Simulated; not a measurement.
Set up this calculation, as the native input.

| Property | Result |
| --- | --- |
| Task | relaxation of cell and atoms |
| Functional | PBEsol |
| Potentials or basis | built-in PAW |
| Cutoff | 420 eV (not typed: the program's choice for these potentials) |
| k mesh | 6 × 6 × 6 |
| Occupations | fermi-dirac, width 0.05 eV |
| Spin | no spin polarisation |
| Target pressure | 10 GPa |
| Target pressure (GPa) | 10 |

Crystal: In3Se.

```
CELL_PARAMETERS angstrom
4.80376 0.00000 0.00000
0.00000 4.80376 0.00000
0.00000 0.00000 4.80376
ATOMIC_POSITIONS crystal
In 0.50000 0.50000 0.00000
In 0.50000 0.00000 0.50000
In 0.00000 0.50000 0.50000
Se 0.00000 0.00000 0.00000
```

The cell comes from a database or a generator and needn't be the stable form of this composition.

The input as run:

input.yaml

```yaml
crystal:
  lattice:
    - [4.803758, 0.0, 0.0]
    - [0.0, 4.803758, 0.0]
    - [0.0, 0.0, 4.803758]
  atoms:
    - { symbol: In, position: [0.5, 0.5, 0.0] }
    - { symbol: In, position: [0.5, 0.0, 0.5] }
    - { symbol: In, position: [0.0, 0.5, 0.5] }
    - { symbol: Se, position: [0.0, 0.0, 0.0] }
hamiltonian:
  xc: pbesol
  pseudopotentials: { kind: paw }
kpoints:
  mp_grid: { grid: [6, 6, 6] }
scf:
  occupations: { method: fermi_dirac, width: 0.05 }
output:
  forces: true
  stress: true
  eigenvalues: true
  write_density: true
  write_potential: true
  elf: true
  volumetric_format: npy
relax:
  f_tol: 0.01
  max_steps: 40
  cell: { stress_tol: 0.05, p_target: 10.0 }
```

Potentials or basis: built-in PAW.

Run with:

```console
$ dft run input.yaml --threads 2 --pin off --max-ram 5632MiB --backend cpu --events-out ev --progress --plain --runs-dir out
```

It gave:

| Quantity | Value |
| --- | --- |
| Relaxed volume | 21.81 Å³/atom |
| Relaxed cell | a = 4.435 Å, b = 4.435 Å, c = 4.435 Å, α = 90.00°, β = 90.00°, γ = 90.00° |
| Space group after relaxing (to 0.05 Å) | Pm-3m (No. 221) |
| Energy change on relaxing (the enthalpy is what falls) | +75.5 meV/atom |
| Ionic steps | 6 |
| Pressure after relaxing | 10.0 GPa |
| Band gap on the k mesh | none (metal or under the smearing width) |

Caveat: the volume moved by over 15 %; the plane-wave basis is chosen anew once the cell has moved, so the energies of steps on either side of that aren't comparable; the PAW data sets come from PBE, with cores solved anew for the run's functional, which leaves a small shift of forces and pressure.

It took 18 s on 2 threads of Arm Neoverse V1, on a shared host, peak memory 0.43 GiB.
